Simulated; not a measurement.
# CH₇AlSi₂: a spread of methods and bases, part 2 of 2

Gaussian basis; the settings change from run to run. The steps go on from the part before.

## (7) rPW86-PBE/aug-cc-pVDZ

Options: multiplicity 3, high accuracy.

File in.yaml:

```yaml
crystal:
  periodic: [false, false, false]
  atoms:
    - {symbol: C, position_ang: [-1.474655, 1.409800, -0.346542]}
    - {symbol: Si, position_ang: [-0.404687, 0.016569, 0.318939]}
    - {symbol: Al, position_ang: [1.635561, -0.534160, 1.452418]}
    - {symbol: Si, position_ang: [1.108980, -1.397728, -0.742395]}
    - {symbol: H, position_ang: [-2.274211, 1.008834, -0.973257]}
    - {symbol: H, position_ang: [-1.923365, 1.972095, 0.475224]}
    - {symbol: H, position_ang: [-0.873354, 2.094311, -0.946828]}
    - {symbol: H, position_ang: [-1.217880, -0.961038, 1.125746]}
    - {symbol: H, position_ang: [2.619043, -0.458662, 2.696900]}
    - {symbol: H, position_ang: [2.024656, -0.538511, -1.562717]}
    - {symbol: H, position_ang: [0.845313, -2.668612, -1.476787]}
basis:
  gaussian: {orbitals: aug-cc-pVDZ}
magnetization: {spin_polarized: true, initial_magnetization: 2}
hamiltonian: {xc: {name: rPW86-PBE}}
accuracy: high
```

Launch:

```bash
> dft run in.yaml --threads 2 --pin off --events-out ev --progress --plain --max-ram 4352MiB
```

The program printed:

```text
Functional definition: rPW86-PBE
  name "rPW86-PBE"
  cite "Murray, Lee & Langreth, J. Chem. Theory Comput. 5, 2754 (2009) doi:10.1021/ct900365q"
  cite "Perdew, Burke & Ernzerhof, Phys. Rev. Lett. 77, 3865 (1996) doi:10.1103/PhysRevLett.77.3865"
  parent pbe
  exchange = rpw86_x
  correlation = pbe_c
3268 factors; integrals over basis functions are off by at most 3.7e-9 eV
mean field evaluation 1: about -23513.9084 eV, gradient 4.7e1 eV
mean field evaluation 2: about -23482.9356 eV, gradient 7.4e1 eV
mean field evaluation 4: about -23524.5606 eV, gradient 1.3e1 eV
mean field evaluation 8: about -23526.3018 eV, gradient 2.7e-1 eV
mean field evaluation 16: about -23526.2986 eV, gradient 2.4e-3 eV
mean field evaluation 32: about -23523.9354 eV, gradient 5.5e0 eV
mean field -23526.29862918 eV, -864.5755279243 hartree, gradient 4.8e-8 eV, S^2 2.007414; 3 other end points of the search recorded, 0 dependent functions left out
reference -23526.29865888 eV, -864.5755290157 hartree; 28, 26 occupied and 139, 141 virtual orbitals, 3268 factors
Total energy: -23526.29865888 eV, -864.5755290157 hartree
```

Wall time 59 s (2 threads of Arm Neoverse V2, shared host); peak memory 1.4 GiB.

⟨S²⟩ 2.007.

## (8) BLYP/def2-mTZVPP

Set apart from the defaults: multiplicity 3, atoms shaken by 0.15 Å, a point charge of 0.50 e beside it.

File in.yaml:

```yaml
crystal:
  periodic: [false, false, false]
  atoms:
    - {symbol: C, position_ang: [-1.630635, 1.349854, -0.604623]}
    - {symbol: Si, position_ang: [-0.595999, 0.056634, 0.514994]}
    - {symbol: Al, position_ang: [1.742951, -0.628453, 1.432322]}
    - {symbol: Si, position_ang: [1.208225, -1.759065, -0.822927]}
    - {symbol: H, position_ang: [-2.072785, 0.996908, -1.171801]}
    - {symbol: H, position_ang: [-1.952000, 1.833384, 0.596749]}
    - {symbol: H, position_ang: [-0.790274, 2.220911, -0.891972]}
    - {symbol: H, position_ang: [-1.410058, -1.186582, 1.101421]}
    - {symbol: H, position_ang: [2.537401, -0.605162, 2.664686]}
    - {symbol: H, position_ang: [2.258243, -0.506916, -1.638115]}
    - {symbol: H, position_ang: [0.823206, -2.847329, -1.627296]}
basis:
  gaussian: {orbitals: def2-mTZVPP, point_charges: [{charge: 0.50, position_ang: [5.595, 0.422, 0.120]}]}
magnetization: {spin_polarized: true, initial_magnetization: 2}
hamiltonian: {xc: {name: BLYP}}
```

The command is unchanged.

The program printed:

```text
Functional definition: BLYP
  name "BLYP"
  cite "Becke, Phys. Rev. A 38, 3098 (1988) doi:10.1103/PhysRevA.38.3098"
  cite "Lee, Yang & Parr, Phys. Rev. B 37, 785 (1988) doi:10.1103/PhysRevB.37.785"
  parameter beta = 0.0042
  parameter a = 0.04918
  parameter b = 0.132
  parameter c = 0.2533
  parameter d = 0.349
  exchange = b88_x(beta = beta)
  correlation = lyp_c(a = a, b = b, c = c, d = d)
1309 factors; their error is unknown
mean field evaluation 1: about -23482.6252 eV, gradient 4.8e1 eV
mean field evaluation 2: about -23448.5429 eV, gradient 7.4e1 eV
mean field evaluation 4: about -23491.5513 eV, gradient 1.6e1 eV
mean field evaluation 8: about -23494.3681 eV, gradient 5.3e-1 eV
mean field evaluation 16: about -23494.3369 eV, gradient 1.3e-3 eV
mean field evaluation 32: about -23494.1829 eV, gradient 1.9e0 eV
mean field -23494.33685451 eV, -863.4009543699 hartree, gradient 1.2e-5 eV, S^2 2.004604; 6 other end points of the search recorded, 0 dependent functions left out
reference -23494.33729467 eV, -863.4009705454 hartree; 28, 26 occupied and 102, 104 virtual orbitals, 1309 factors
Total energy: -23494.33729467 eV, -863.4009705454 hartree
```

It took 6 s on 2 threads of Arm Neoverse V2, shared host.

⟨S²⟩ 2.005.

## (9) PBE/cc-pVTZ

Options: unrestricted orbitals.

File in.yaml:

```yaml
crystal:
  periodic: [false, false, false]
  atoms:
    - {symbol: C, position_ang: [-1.474655, 1.409800, -0.346542]}
    - {symbol: Si, position_ang: [-0.404687, 0.016569, 0.318939]}
    - {symbol: Al, position_ang: [1.635561, -0.534160, 1.452418]}
    - {symbol: Si, position_ang: [1.108980, -1.397728, -0.742395]}
    - {symbol: H, position_ang: [-2.274211, 1.008834, -0.973257]}
    - {symbol: H, position_ang: [-1.923365, 1.972095, 0.475224]}
    - {symbol: H, position_ang: [-0.873354, 2.094311, -0.946828]}
    - {symbol: H, position_ang: [-1.217880, -0.961038, 1.125746]}
    - {symbol: H, position_ang: [2.619043, -0.458662, 2.696900]}
    - {symbol: H, position_ang: [2.024656, -0.538511, -1.562717]}
    - {symbol: H, position_ang: [0.845313, -2.668612, -1.476787]}
basis:
  gaussian: {orbitals: cc-pVTZ}
magnetization: {spin_polarized: true, initial_magnetization: 0}
hamiltonian: {xc: {name: PBE}}
output: {forces: true}
```

The command is unchanged.

The program printed, shortened:

```text
Functional definition: PBE
  name "PBE"
  cite "Perdew, Burke & Ernzerhof, Phys. Rev. Lett. 77, 3865 (1996) doi:10.1103/PhysRevLett.77.3865"
  parent pbe
[...]
1407 factors; their error is unknown
[...]
mean field -23489.69683998 eV, -863.2304369811 hartree, gradient 9.0e-6 eV, S^2 0.000000; 0 other end points of the search recorded, 0 dependent functions left out
[...]
reference -23489.69689049 eV, -863.2304388369 hartree; 27, 27 occupied and 203, 203 virtual orbitals, 1407 factors
Total energy: -23489.69689049 eV, -863.2304388369 hartree
Atom 0 at    -1.474655     1.409800    -0.346542 Å, force    -0.083533     0.074818    -0.039258 eV/Å
Atom 1 at    -0.404687     0.016569     0.318939 Å, force     0.096353     0.042648     0.028103 eV/Å
Atom 2 at     1.635561    -0.534160     1.452418 Å, force     0.018306     0.007488     0.032564 eV/Å
Atom 3 at     1.108980    -1.397728    -0.742395 Å, force     0.003356    -0.095242     0.049582 eV/Å
Atom 4 at    -2.274211     1.008834    -0.973257 Å, force    -0.161750    -0.067298    -0.125020 eV/Å
Atom 5 at    -1.923365     1.972095     0.475224 Å, force    -0.089666     0.112660     0.154214 eV/Å
Atom 6 at    -0.873354     2.094311    -0.946828 Å, force     0.110346     0.133050    -0.113467 eV/Å
Atom 7 at    -1.217880    -0.961038     1.125746 Å, force    -0.107535    -0.130704     0.117832 eV/Å
Atom 8 at     2.619043    -0.458662     2.696900 Å, force     0.115743     0.004748     0.140144 eV/Å
Atom 9 at     2.024656    -0.538511    -1.562717 Å, force     0.129127     0.103335    -0.109766 eV/Å
Atom 10 at     0.845313    -2.668612    -1.476787 Å, force    -0.030747    -0.185503    -0.134928 eV/Å
Dipole moment:    -0.082959     0.205814     0.075623 e Å
```

Run time: 7 s. Hardware: 2 threads of Arm Neoverse V2, shared host.

Largest force 0.231 eV/Å, dipole 1.13 D, ⟨S²⟩ 0.000.

## (10) revPBE0/aug-cc-pVDZ

Options: D3(BJ) dispersion.

Changes to in.yaml since step 9:

```diff
@@ -15,5 +15,4 @@
 basis:
-  gaussian: {orbitals: cc-pVTZ}
-magnetization: {spin_polarized: true, initial_magnetization: 0}
-hamiltonian: {xc: {name: PBE}}
+  gaussian: {orbitals: aug-cc-pVDZ}
+hamiltonian: {xc: {name: revPBE0}, dispersion: d3bj}
 output: {forces: true}
```

The command is unchanged.

The program printed, shortened:

```text
Functional definition: revPBE0
  name "revPBE0"
  cite "Zhang & Yang, Phys. Rev. Lett. 80, 890 (1998) doi:10.1103/PhysRevLett.80.890"
  cite "Adamo & Barone, J. Chem. Phys. 110, 6158 (1999) doi:10.1063/1.478522"
  cite "Perdew, Burke & Ernzerhof, Phys. Rev. Lett. 77, 3865 (1996) doi:10.1103/PhysRevLett.77.3865"
[...]
1654 factors; integrals over basis functions are off by at most 7.4e-4 eV
[...]
mean field -23497.50249043 eV, -863.5172893439 hartree, gradient 7.6e-6 eV, S^2 0.000000; 0 other end points of the search recorded, 0 dependent functions left out
[...]
reference -23497.50259415 eV, -863.5172931558 hartree; 27, 27 occupied and 140, 140 virtual orbitals, 1654 factors
Total energy: -23498.03184954 eV, -863.5367429326 hartree
Atom 0 at    -1.474655     1.409800    -0.346542 Å, force    -0.048138     0.063620    -0.032247 eV/Å
Atom 1 at    -0.404687     0.016569     0.318939 Å, force     0.031043     0.026237     0.040994 eV/Å
Atom 2 at     1.635561    -0.534160     1.452418 Å, force     0.106554     0.023489     0.149619 eV/Å
Atom 3 at     1.108980    -1.397728    -0.742395 Å, force     0.024017    -0.125516    -0.050196 eV/Å
Atom 4 at    -2.274211     1.008834    -0.973257 Å, force    -0.163363    -0.079934    -0.130673 eV/Å
Atom 5 at    -1.923365     1.972095     0.475224 Å, force    -0.093025     0.119251     0.166168 eV/Å
Atom 6 at    -0.873354     2.094311    -0.946828 Å, force     0.119327     0.148597    -0.126468 eV/Å
Atom 7 at    -1.217880    -0.961038     1.125746 Å, force    -0.120339    -0.129044     0.103652 eV/Å
Atom 8 at     2.619043    -0.458662     2.696900 Å, force     0.066717     0.002219     0.080144 eV/Å
Atom 9 at     2.024656    -0.538511    -1.562717 Å, force     0.120499     0.119087    -0.115653 eV/Å
Atom 10 at     0.845313    -2.668612    -1.476787 Å, force    -0.043292    -0.168006    -0.085340 eV/Å
Dipole moment:    -0.069356     0.197401     0.086159 e Å
```

Run time: 6.5 s. Hardware: 2 threads of Arm Neoverse V2, shared host; peak memory 0.48 GiB.

Largest force 0.229 eV/Å, dipole 1.09 D.

## (11) The runs in one table

```tsv
level	charge	multiplicity	geometry	functions	energy (eV)	time
PBEsol/cc-pVTZ-DK	0	1	shaken	230	-23482.327	4.3 s
HSE06/cc-pVTZ-DK	0	1	shaken	230	-23536.962	7.5 s
B3LYP/cc-pVDZ	0	1	scaled	103	-23496.341	4.1 s
MP2/6-31++G**	0	1	relaxed	130	-23456.902	3.4 s
rPW86-PBE/def2-SVP	0	1	shaken	103	-23520.121	4.5 s
rPW86-PBE/aug-cc-pVDZ	0	3	relaxed	167	-23526.299	59 s
BLYP/def2-mTZVPP	0	3	shaken, point charge	130	-23494.337	6 s
PBE/cc-pVTZ	0	1	relaxed	230	-23489.697	7 s
revPBE0/aug-cc-pVDZ	0	1	relaxed	167	-23498.032	6.5 s
```

## (12) Summary of results

The summary covers parts 1 to 2.

| quantity | value |
| --- | --- |
| runs | 9 |
| quickest | MP2/6-31++G**, 3.4 s |
| slowest | rPW86-PBE/aug-cc-pVDZ, 59 s |
| spread of total energies, same state and geometry | 41.1 eV |
| dipole, same state and geometry | 1.02 to 1.13 D |

What this shows: Run time spans a factor of 17, from MP2/6-31++G** to rPW86-PBE/aug-cc-pVDZ. The jobs differ in tasks and options as well as level. Total energies at one charge and spin differ by 41 eV between levels, so only differences within one level mean anything. At the PBE0-D4/def2-TZVP geometry and in the same state, runs without warnings or point charges leave forces up to 0.41 eV/Å (MP2/6-31++G**), against 13.4 eV/Å where the atoms were moved. At that geometry and state the dipole changes by 10 % between the lowest and highest value.
